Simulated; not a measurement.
# Zn3Sb: a listed cell, distorted in several ways

A set of self-consistent runs on Zn3Sb under swapped elements, distortions that keep the symmetry, other functionals, to map its energy surface near the listed cell.

Method: DFT PBE, scalar-relativistic, plane waves, PAW.

## (1) The starting structure

Symmetry: I4/mmm, No. 139, tetragonal system. The conventional cell has a = 4.145 Å, b = 4.145 Å, c = 8.541 Å, α = 90.00°, β = 90.00°, γ = 90.00°. Around Zn (site symmetry -4m2) lie 8 Zn at 2.93 to 2.98 Å and 4 Sb at 2.98 Å. Zn (site symmetry 4/mmm) has 4 Sb at 2.93 Å and 8 Zn at 2.98 Å as nearest neighbours. Sb (site symmetry 4/mmm) is surrounded by 12 Zn at 2.93 to 2.98 Å.

As a file:

```cif
data_structure
_symmetry_space_group_name_H-M 'P 1'
_symmetry_Int_Tables_number 1
_cell_length_a 5.1796
_cell_length_b 5.1796
_cell_length_c 5.1796
_cell_angle_alpha 132.828
_cell_angle_beta 132.828
_cell_angle_gamma 68.924
_cell_volume 73.37
loop_
_atom_site_label
_atom_site_type_symbol
_atom_site_fract_x
_atom_site_fract_y
_atom_site_fract_z
_atom_site_occupancy
Zn1 Zn 0.75000 0.25000 0.50000 1
Zn2 Zn 0.25000 0.75000 0.50000 1
Zn3 Zn 0.50000 0.50000 0.00000 1
Sb1 Sb 0.00000 0.00000 0.00000 1
```

The structure comes from the Materials Project (structure only).

## (2) A change within the space group

Against the listed cell: strain xx, yy, zz, yz, xz, xy = +4.1, +4.1, +5.6, +0.0, +0.0, +0.0 %.

File input.yaml:

```yaml
crystal:
  lattice:
    - [-2.1576084136, 2.1576084136, 4.5100588467]
    - [2.1576084136, -2.1576084136, 4.5100588467]
    - [2.1576084136, 2.1576084136, -4.5100588467]
  atoms:
    - { symbol: Zn, position: [0.75, 0.25, 0.5] }
    - { symbol: Zn, position: [0.25, 0.75, 0.5] }
    - { symbol: Zn, position: [0.5, 0.5, 0.0] }
    - { symbol: Sb, position: [0.0, 0.0, 0.0] }
basis:
  ecutwfc: 420
kpoints:
  mp_grid: { grid: [14, 14, 14] }
hamiltonian:
  xc: pbe
scf:
  occupations: { method: gaussian, width: 0.1 }
output:
  forces: true
  stress: true
  eigenvalues: true
```

Run with:

```sh
> dft run input.yaml --threads 1 --pin off --max-ram 1331MiB --backend cpu --events-out ev --progress --plain --runs-dir out
```

The log of the run (excerpt; [...] marks lines left out):

```text
Warning: RAYON_NUM_THREADS=1 ignored (pool sized by the plan → 1); use --threads N
[...]
Pseudopotentials: kind: paw
Pseudopotential: Zn, paw, valence charge 12, recommended cutoff 420 eV (normal), Zn.paw
Pseudopotential: Sb, paw, valence charge 15, recommended cutoff 420 eV (normal), Sb.paw
Functional definition: PBE
[...]
Crystal: 4 atoms, lattice volume = 83.982 Å³
Basis set: ecut = 420 eV, 1615 PW (Γ), exchange–correlation on 80×80×80 points (8 copies of the dense FFT grid, shifted against one another)
Bands: 31, of which v1, the nominal top of the filled ones, is band 26 counted from 1 (25 counted from 0)
Symmetry: 16 space group operations
Space group: I4/mmm (ITA 139), of the structure as read, at distance tolerance 4.4e-5 Å
k-points: 244 of 2744
[...]
SCF iter   1: F=—  HF=-16440.826406 eV  |F-HF|=—  |Δ(HF+E_count)|=         —  Δρ=1.74e-3  dr2=4.51e-3  ethr=1.77e-3  ⟨swp⟩=6.7  Hψ=35108  notcnv=0
[...]
SCF iter   8: F=-16440.824656 eV  HF=-16440.824656 eV  |F-HF|=5.39e-8  |Δ(HF+E_count)|=   9.34e-8  Δρ=7.52e-6  dr2=4.19e-8  ethr=1.96e-10  ⟨swp⟩=8.0  Hψ=35101  notcnv=0
[...]
SCF converged after 8 iterations
Free energy (F): -16440.824656 eV
[...]
E sigma→0 (E₀):  -16440.820811 eV
Entropy (-TS):   -0.007689 eV (-1.922 meV/atom)
Fermi energy:    9.205869 eV
[...]
--- Forces (eV/Å), atoms counted from 1 ---
  atom   1  Zn    -0.00000000     0.00000000     0.00000000
  atom   2  Zn     0.00000000     0.00000000    -0.00000000
  atom   3  Zn     0.00000000     0.00000000     0.00000000
  atom   4  Sb    -0.00000000     0.00000000     0.00000000
[...]
--- Stress (GPa, compression-positive) ---
       -4.092159       0.000000       0.000000
        0.000000      -4.092159      -0.000000
        0.000000      -0.000000      -4.315063
  P = ⅓ Tr σ = -4.1665 GPa (-41.665 kbar)
--- Band table (eV; the first three rows and the last of 244) ---
[...]
```

Run time: 74 s. Hardware: 1 thread of an x86-64 CPU, shared host; peak memory 0.73 GiB.

## (3) Functional and cell changed: LDA

Against the listed cell: strain xx, yy, zz, yz, xz, xy = +4.1, +4.1, +1.1, +0.0, +0.0, +0.0 %.

input.yaml, as its differences from that of step 2:

```diff
@@ -2,5 +2,5 @@
   lattice:
-    - [-2.1576084136, 2.1576084136, 4.5100588467]
-    - [2.1576084136, -2.1576084136, 4.5100588467]
-    - [2.1576084136, 2.1576084136, -4.5100588467]
+    - [-2.1584788599, 2.1584788599, 4.3196752326]
+    - [2.1584788599, -2.1584788599, 4.3196752326]
+    - [2.1584788599, 2.1584788599, -4.3196752326]
   atoms:
@@ -15,3 +15,3 @@
 hamiltonian:
-  xc: pbe
+  xc: lda
 scf:
```

Run with:

```sh
> dft run input.yaml --threads 1 --pin off --max-ram 1331MiB --backend cpu --events-out ev --progress --plain --runs-dir out
```

The log of the run (excerpt; [...] marks lines left out):

```text
Warning: RAYON_NUM_THREADS=1 ignored (pool sized by the plan → 1); use --threads N
[...]
[... 3 set-up lines as earlier in the session ...]
Functional definition: SPW92
[...]
Crystal: 4 atoms, lattice volume = 80.502 Å³
Basis set: ecut = 420 eV, 1591 PW (Γ)
Bands: 31, of which v1, the nominal top of the filled ones, is band 26 counted from 1 (25 counted from 0)
[... 1 set-up line as earlier in the session ...]
Space group: I4/mmm (ITA 139), of the structure as read, at distance tolerance 4.3e-5 Å
k-points: 244 of 2744
[...]
SCF iter   1: F=—  HF=-16073.416988 eV  |F-HF|=—  |Δ(HF+E_count)|=         —  Δρ=5.00e-3  dr2=8.22e-3  ethr=1.77e-3  ⟨swp⟩=6.7  Hψ=35340  notcnv=0
[...]
SCF iter   8: F=-16073.413189 eV  HF=-16073.413189 eV  |F-HF|=3.44e-9  |Δ(HF+E_count)|=   3.30e-7  Δρ=6.68e-6  dr2=3.38e-8  ethr=1.96e-10  ⟨swp⟩=5.7  Hψ=38497  notcnv=0
[...]
SCF converged after 8 iterations
Free energy (F): -16073.413189 eV
[...]
E sigma→0 (E₀):  -16073.410216 eV
Entropy (-TS):   -0.005946 eV (-1.486 meV/atom)
Fermi energy:    9.428958 eV
[...]
--- Forces (eV/Å), atoms counted from 1 ---
  atom   1  Zn     0.00000000    -0.00000000     0.00000000
  atom   2  Zn     0.00000000     0.00000000     0.00000000
  atom   3  Zn     0.00000000     0.00000000    -0.00000000
  atom   4  Sb    -0.00000000     0.00000000     0.00000000
[...]
--- Stress (GPa, compression-positive) ---
       -8.044838      -0.000000       0.000000
       -0.000000      -8.044838       0.000000
        0.000000       0.000000      -7.848863
  P = ⅓ Tr σ = -7.9795 GPa (-79.795 kbar)
--- Band table (eV; the first three rows and the last of 244) ---
[...]
```

It took 58 s on 1 thread of an x86-64 CPU, shared host; peak memory 0.69 GiB.

## (4) Functional and cell changed: LDA

Against the listed cell: strain xx, yy, zz, yz, xz, xy = -0.1, -0.1, +8.9, +0.0, +0.0, +0.0 %.

input.yaml, as its differences from that of step 3:

```diff
@@ -2,5 +2,5 @@
   lattice:
-    - [-2.1584788599, 2.1584788599, 4.3196752326]
-    - [2.1584788599, -2.1584788599, 4.3196752326]
-    - [2.1584788599, 2.1584788599, -4.3196752326]
+    - [-2.0702321846, 2.0702321846, 4.6503055468]
+    - [2.0702321846, -2.0702321846, 4.6503055468]
+    - [2.0702321846, 2.0702321846, -4.6503055468]
   atoms:
```

Run with:

```sh
> dft run input.yaml --threads 1 --pin off --max-ram 1331MiB --backend cpu --events-out ev --progress --plain --runs-dir out
```

The log of the run (excerpt; [...] marks lines left out):

```text
Warning: RAYON_NUM_THREADS=1 ignored (pool sized by the plan → 1); use --threads N
[...]
[... 4 set-up lines as earlier in the session ...]
[...]
Crystal: 4 atoms, lattice volume = 79.722 Å³
Basis set: ecut = 420 eV, 1555 PW (Γ)
Bands: 31, of which v1, the nominal top of the filled ones, is band 26 counted from 1 (25 counted from 0)
[... 2 set-up lines as earlier in the session ...]
k-points: 244 of 2744
[...]
SCF iter   1: F=—  HF=-16073.448090 eV  |F-HF|=—  |Δ(HF+E_count)|=         —  Δρ=5.10e-3  dr2=9.53e-3  ethr=1.77e-3  ⟨swp⟩=6.8  Hψ=35550  notcnv=0
[...]
SCF iter   8: F=-16073.443873 eV  HF=-16073.443873 eV  |F-HF|=4.12e-8  |Δ(HF+E_count)|=   4.48e-7  Δρ=8.89e-6  dr2=7.59e-8  ethr=1.96e-10  ⟨swp⟩=6.0  Hψ=39369  notcnv=0
[...]
SCF converged after 8 iterations
Free energy (F): -16073.443873 eV
[...]
E sigma→0 (E₀):  -16073.440323 eV
Entropy (-TS):   -0.007100 eV (-1.775 meV/atom)
Fermi energy:    9.512274 eV
[...]
--- Forces (eV/Å), atoms counted from 1 ---
  atom   1  Zn    -0.00000000    -0.00000000     0.00000000
  atom   2  Zn     0.00000000    -0.00000000    -0.00000000
  atom   3  Zn     0.00000000     0.00000000    -0.00000000
  atom   4  Sb     0.00000000     0.00000000    -0.00000000
[...]
--- Stress (GPa, compression-positive) ---
       -7.568580      -0.000000       0.000000
       -0.000000      -7.568580      -0.000000
        0.000000      -0.000000      -7.389802
  P = ⅓ Tr σ = -7.5090 GPa (-75.090 kbar)
--- Band table (eV; the first three rows and the last of 244) ---
[...]
```

Wall time 59 s (1 thread of an x86-64 CPU, shared host); peak memory 0.68 GiB.

## (5) One element swapped, cell strained: Zn → Mn, first probe

The change: Mn takes all sites of Zn, and lengths are scaled by 1.061 as a first guess of the size; strain xx, yy, zz, yz, xz, xy = +1.9, +1.9, -4.1, +0.0, +0.0, +0.0 %.

File input.yaml:

```yaml
crystal:
  lattice:
    - [-2.23921976, 2.23921976, 4.3424065434]
    - [2.23921976, -2.23921976, 4.3424065434]
    - [2.23921976, 2.23921976, -4.3424065434]
  atoms:
    - { symbol: Mn, position: [0.75, 0.25, 0.5], spin: 4.0 }
    - { symbol: Mn, position: [0.25, 0.75, 0.5], spin: 4.0 }
    - { symbol: Mn, position: [0.5, 0.5, 0.0], spin: 4.0 }
    - { symbol: Sb, position: [0.0, 0.0, 0.0] }
basis:
  ecutwfc: 420
kpoints:
  mp_grid: { grid: [6, 6, 6] }
hamiltonian:
  xc: pbe
scf:
  occupations: { method: gaussian, width: 0.1 }
  lower_state_search: "off"
output:
  forces: true
  stress: true
  eigenvalues: true
  populations: true
magnetization:
  spin_polarized: true
```

Run with:

```sh
> dft run input.yaml --threads 1 --pin off --max-ram 1331MiB --backend cpu --events-out ev --progress --plain --runs-dir out
```

The log of the run:

```text
Warning: RAYON_NUM_THREADS=1 ignored (pool sized by the plan → 1); use --threads N
Engine: dft, x86_64-unknown-linux-gnu
[... 1 set-up line as earlier in the session ...]
Pseudopotential: Mn, paw, valence charge 15, recommended cutoff 420 eV (normal), Mn.paw
[... 2 set-up lines as earlier in the session ...]
  parameter kappa = 0.804
  parameter beta = 0.06672455060314922
  exchange = pbe_x(kappa = kappa, mu = beta*pi^2/3)
  correlation = pbe_c(beta = beta)
Crystal: 4 atoms, lattice volume = 87.093 Å³
Basis set: ecut = 420 eV, 1687 PW (Γ), exchange–correlation on 72×72×72 points (8 copies of the dense FFT grid, shifted against one another)
Bands: 44, of which v1, the nominal top of the filled ones, is band 30 counted from 1 (29 counted from 0)
[... 2 set-up lines as earlier in the session ...]
Magnetic group: BNS 139.531 (UNI 1191), of the structure as read, at distance tolerance 4.4e-5 Å
k-points: 30 of 216
Non-local potential: Mn, projectors of the file, l = 0: 3, l = 1: 2, l = 2: 3, l = 3: 1
Non-local potential: Sb, projectors of the file, l = 0: 2, l = 1: 2, l = 2: 2, l = 3: 2
PAW form: soft (Blöchl's): semilocal exchange-correlation on the pseudo side does not see the compensation charge
PAW one-centre angular grid: Mn, 590 points (default); XC on 64 Gauss nodes
PAW one-centre angular grid: Sb, 590 points (default); XC on 64 Gauss nodes
Initial density: superposition of atomic densities (chi_scale 0.1, normalization cell)
Starting moments: Σ|m| = 12 μB on 3 of 4 sites
Initial wavefunctions: pseudopotential atomic-orbital guess
Functional: x = pbe(κ = 0.804, μ = 0.2195149727645171), c = pbe(β = 0.06672455060314922)
SCF iter   1: F=—  HF=-18179.029424 eV  |F-HF|=—  |Δ(HF+E_count)|=         —  Δρ=4.30e-2 (↑4.30e-2 ↓2.44e-2)  dr2=3.83e0  dr2_m=1.20e-1  M=11.555 μB ∫|m|=11.805 μB  β_m=0.30  ethr=3.10e-3  ⟨swp⟩=7.4  Hψ=10605  notcnv=0  defer=3
preconditioner: auto → Kerker (q_TF=auto, 2.564 Å⁻¹)  [metal: Δε(μ)=0.022 eV  Ē_g=6.410 eV  σ=0.100 eV  W_gap=0.12  n_scr=22 (ndim 8)  ℏωp=20.3 eV  f_vac=0.000  D(μ)=4.57/eV (n_scr^D=36)]
spin=Collinear: Kerker preconditioning applied to the charge; magnetization (m = ρ↑ − ρ↓) channel mixes plain (no charge-response kernel on spin).
SCF iter   2: F=—  HF=-18178.549894 eV  |F-HF|=—  |Δ(HF+E_count)|=   4.80e-1  Δρ=1.55e-2 (↑1.55e-2 ↓8.76e-3)  dr2=4.86e-1  dr2_m=6.03e-2  M=11.692 μB ∫|m|=11.981 μB  β_m=0.30  ethr=3.10e-3  ⟨swp⟩=2.1  Hψ=4095  notcnv=0  defer=234
Mixer restart at iter 2: flushing history
spin-set hold released at iteration 2 (the charge has settled, or the pull on large starting moments outlasts its swing): the magnetisation degrees of freedom join the quasi-Newton model from the next iteration; the mixer history was flushed
SCF iter   3: F=—  HF=-18178.528926 eV  |F-HF|=—  |Δ(HF+E_count)|=   2.10e-2  Δρ=9.63e-3 (↑9.63e-3 ↓7.78e-3)  dr2=2.02e-1  dr2_m=3.76e-2  M=11.728 μB ∫|m|=12.043 μB  β_m=0.57  ethr=8.11e-4  ⟨swp⟩=2.0  Hψ=3174  notcnv=0  defer=231
SCF iter   4: F=—  HF=-18178.536738 eV  |F-HF|=—  |Δ(HF+E_count)|=   7.81e-3  Δρ=6.65e-3 (↑6.65e-3 ↓5.51e-3)  dr2=9.66e-2  dr2_m=1.09e-2  M=11.764 μB ∫|m|=12.151 μB  β_m=0.53  ethr=3.37e-4  ⟨swp⟩=2.0  Hψ=3726  notcnv=0  defer=231
SCF iter   5: F=—  HF=-18178.535690 eV  |F-HF|=—  |Δ(HF+E_count)|=   1.05e-3  Δρ=4.50e-3 (↑3.29e-3 ↓4.50e-3)  dr2=4.98e-2  dr2_m=2.62e-3  M=11.804 μB ∫|m|=12.214 μB  β_m=0.48  ethr=1.61e-4  ⟨swp⟩=2.0  Hψ=3829  notcnv=0  defer=231
SCF iter   6: F=—  HF=-18178.532781 eV  |F-HF|=—  |Δ(HF+E_count)|=   2.91e-3  Δρ=1.81e-3 (↑6.83e-4 ↓1.81e-3)  dr2=5.90e-3  dr2_m=3.67e-4  M=11.810 μB ∫|m|=12.231 μB  β_m=0.56  ethr=8.29e-5  ⟨swp⟩=2.0  Hψ=3315  notcnv=0  defer=225
SCF iter   7: F=—  HF=-18178.532054 eV  |F-HF|=—  |Δ(HF+E_count)|=   7.27e-4  Δρ=4.62e-4 (↑3.34e-4 ↓4.62e-4)  dr2=5.59e-4  dr2_m=5.29e-5  M=11.813 μB ∫|m|=12.238 μB  β_m=0.78  ethr=9.83e-6  ⟨swp⟩=1.9  Hψ=2800  notcnv=0  defer=225
SCF iter   8: F=—  HF=-18178.532033 eV  |F-HF|=—  |Δ(HF+E_count)|=   2.14e-5  Δρ=2.46e-4 (↑1.33e-4 ↓2.46e-4)  dr2=1.05e-4  dr2_m=4.94e-6  M=11.816 μB ∫|m|=12.242 μB  β_m=0.89  ethr=9.32e-7  ⟨swp⟩=2.0  Hψ=3138  notcnv=0  defer=225
SCF iter   9: F=—  HF=-18178.532027 eV  |F-HF|=—  |Δ(HF+E_count)|=   6.07e-6  Δρ=9.78e-5 (↑9.78e-5 ↓5.07e-5)  dr2=1.64e-5  dr2_m=8.12e-7  M=11.817 μB ∫|m|=12.241 μB  β_m=0.94  ethr=1.75e-7  ⟨swp⟩=2.0  Hψ=3058  notcnv=0  defer=225
SCF iter  10: F=—  HF=-18178.532029 eV  |F-HF|=—  |Δ(HF+E_count)|=   2.37e-6  Δρ=2.23e-5 (↑2.23e-5 ↓2.03e-5)  dr2=1.47e-6  dr2_m=7.20e-8  M=11.817 μB ∫|m|=12.241 μB  β_m=0.97  ethr=2.74e-8  ⟨swp⟩=2.2  Hψ=3089  notcnv=0  defer=225
iter 11 met the thresholds in force, and the SCF goes on: an eigenvalue changes by 0.52 meV, over its tolerance of 0.50 meV (output.eigenvalues, Limitations)
SCF iter  11: F=-18178.532029 eV  HF=-18178.532029 eV  |F-HF|=1.47e-8  |Δ(HF+E_count)|=   2.11e-8  Δρ=3.75e-6 (↑2.57e-6 ↓3.75e-6)  dr2=3.51e-8  dr2_m=3.08e-9  M=11.817 μB ∫|m|=12.241 μB  β_m=0.99  ethr=1.67e-10  ⟨swp⟩=9.1  Hψ=12275  notcnv=0
SCF iter  12: F=-18178.532029 eV  HF=-18178.532029 eV  |F-HF|=4.77e-9  |Δ(HF+E_count)|=   4.57e-9  Δρ=1.23e-6 (↑1.16e-6 ↓1.23e-6)  dr2=4.61e-9  dr2_m=4.65e-11  M=11.817 μB ∫|m|=12.241 μB  ethr=5.85e-11  ⟨swp⟩=2.0  Hψ=7619  notcnv=0
SCF 1 converged in 12 iterations: F = -18178.532029 eV  dr2 = 4.61e-9
SCF converged after 12 iterations
an eigenvalue changed by more than its tolerance at an iteration that met the thresholds in force, so the SCF went on 1 time: the last check found none over its tolerance
Magnetization: 11.8169 μB (35.9084 up, 24.0916 down)
Absolute magnetization: 12.2411 μB (∫|ρ↑−ρ↓|, with the PAW one-centre terms)
Spin contamination: 0.3533 ħ² per cell (⟨S²⟩ above its minimum at these occupations)
Per-site moments (μB) at R_I (Å): [(3.9386847951043227, 1.2865919821184812), (3.9386847951043222, 1.2865919821184812), (3.9581906918177867, 1.2865919821184812), (-0.09555265810862981, 1.2865919821184812)]
Free energy (F): -18178.532029 eV
Harris-Foulkes:  -18178.532029 eV  (|F-HF|=4.77e-9)
Internal energy: -18178.513511 eV  (E = F + TS)
E sigma→0 (E₀):  -18178.522770 eV
Entropy (-TS):   -0.018518 eV (-4.629 meV/atom)
Fermi energy:    10.663637 eV
--- Per-component energies (eV) ---
  E_band       = -1061.688851
  E_kinetic    = 1101.034124
  E_local      = -8120.776119  (includes V_loc(G=0)·N_el)
  E_nonlocal   = 1116.104611
  E_hartree    = 3390.969790
  E_xc         = -467.423483
  E_vxc        = -516.486484  (∫ρ·V_xc dr)
  E_paw        = -8496.119235  (= ΣΔE_a)
  E_vpaw       = -1423.500264  (= ΣTr[D̂ρ^β])
  E_aug_tail   = -0.000030  (compensation charges beyond the density's cutoff)
  E_ewald      = -6702.303170
  E_smearing   = -0.018518  (= −TS)
  E_closure    = -0.000000  (closes the sum)
  Σ components = -18178.532029   (vs F -18178.532029, Δ=0.00e0)
--- Forces (eV/Å), atoms counted from 1 ---
  atom   1  Mn     0.00000000     0.00000000     0.00000000
  atom   2  Mn     0.00000000     0.00000000     0.00000000
  atom   3  Mn     0.00000000     0.00000000     0.00000000
  atom   4  Sb     0.00000000     0.00000000    -0.00000000
  max |Σ_I F_I| component: 4.34e-19 eV/Å
--- Stress (GPa, compression-positive) ---
      -14.428844       0.000000       0.000000
        0.000000     -14.428844       0.000000
        0.000000      -0.000000     -10.300817
  P = ⅓ Tr σ = -13.0528 GPa (-130.528 kbar)
--- Band table (eV; the first three rows and the last of 60) ---
  k-point 0 ↑: bands = ["-70.4399", "-70.4335", "-70.4334", "-39.2644", "-39.2644", "-39.2180", "-39.2116", "-39.1843", "-39.1843", "-39.1590", "-39.1590", "-39.0303", "-18.3971", "-18.3958", "-18.3958", "-18.3867", "-18.3834", "0.2973", "6.9943", "6.9988", "7.1991", "7.1991", "7.4942", "7.8066", "8.0758", "8.0758", "8.4373", "8.5474", "8.6154", "8.8457", "8.8457", "8.8705", "9.2273", "9.3646", "9.3662", "11.1533", "11.1533", "13.5536", "13.5536", "14.1267", "14.1632", "14.7272", "14.8823", "17.0597"]
  k-point 1 ↑: bands = ["-70.4392", "-70.4338", "-70.4337", "-39.2657", "-39.2643", "-39.2169", "-39.2108", "-39.1853", "-39.1777", "-39.1659", "-39.1587", "-39.0303", "-18.3966", "-18.3960", "-18.3959", "-18.3856", "-18.3835", "0.5797", "6.2986", "7.0683", "7.1670", "7.2508", "7.6395", "7.8760", "7.9188", "8.0688", "8.2580", "8.4711", "8.5110", "8.6860", "8.6885", "8.7459", "9.1356", "9.2232", "10.3334", "10.3953", "11.9716", "12.3406", "12.4199", "14.1219", "14.9922", "15.2657", "16.9861", "17.2068"]
  k-point 2 ↑: bands = ["-70.4377", "-70.4347", "-70.4344", "-39.2682", "-39.2640", "-39.2147", "-39.2091", "-39.1875", "-39.1798", "-39.1644", "-39.1581", "-39.0305", "-18.3965", "-18.3960", "-18.3959", "-18.3842", "-18.3836", "1.1989", "5.5687", "7.1441", "7.1787", "7.4193", "7.6063", "7.7058", "8.0168", "8.0406", "8.1153", "8.2662", "8.5149", "8.5439", "8.6459", "8.6644", "9.0746", "9.2682", "9.3675", "9.8166", "11.1296", "11.8172", "12.6443", "13.9046", "17.1369", "17.4137", "17.9075", "18.8348"]
  k-point 29 ↓: bands = ["-66.2858", "-66.2816", "-66.2517", "-35.1480", "-35.1415", "-35.1269", "-35.1269", "-35.0958", "-35.0958", "-35.0813", "-35.0813", "-35.0181", "-18.4057", "-18.4055", "-18.4055", "-18.3985", "-18.3951", "0.8927", "5.3362", "8.7459", "8.7459", "8.9460", "9.7804", "10.4444", "10.4444", "10.8243", "11.6311", "11.6544", "11.9935", "11.9935", "12.1923", "12.6864", "12.6864", "12.6938", "12.9280", "13.0093", "13.2820", "15.0013", "15.6192", "16.9085", "16.9085", "19.2709", "20.1731", "20.3698"]
--- Löwdin populations: 4 sites ---
  site symbol       q [e]    m [muB]
     0     Mn     14.5127     4.0256
     1     Mn     14.5127     4.0256
     2     Mn     14.5316     4.0421
     3     Sb     15.7602    -0.1401
  spilling = 0.011378 (of n_electrons = 60.000000)
```

It took 33 s on 1 thread of an x86-64 CPU, shared host; peak memory 0.5 GiB.

By site:

```csv
atom,moment in the atom's sphere (μB),Löwdin electrons
Mn1,3.94,14.51
Mn2,3.94,14.51
Mn3,3.96,14.53
Sb4,-0.10,15.76
```

The Löwdin counts miss 0.68 of the 60 electrons, which the atomic orbitals do not span, so they are no charges.

## (6) Summary of results

```
step                              case  energy (meV/atom)  pressure (GPa)  largest force (eV/Å)  gap on the mesh (eV)
   2   a change within the space group               +0.0            -4.2                  0.00                  0.00
   3  functional and cell changed: LDA                n/a            -8.0                  0.00                  0.00
   4  functional and cell changed: LDA                n/a            -7.5                  0.00                  0.00
```

Energies are counted from step 2, with the smearing taken to zero. Other atoms or functionals have another zero of energy (n/a). A gap of 0.00 means none on the mesh at this level.

Spin-orbit coupling is left out for Sb.
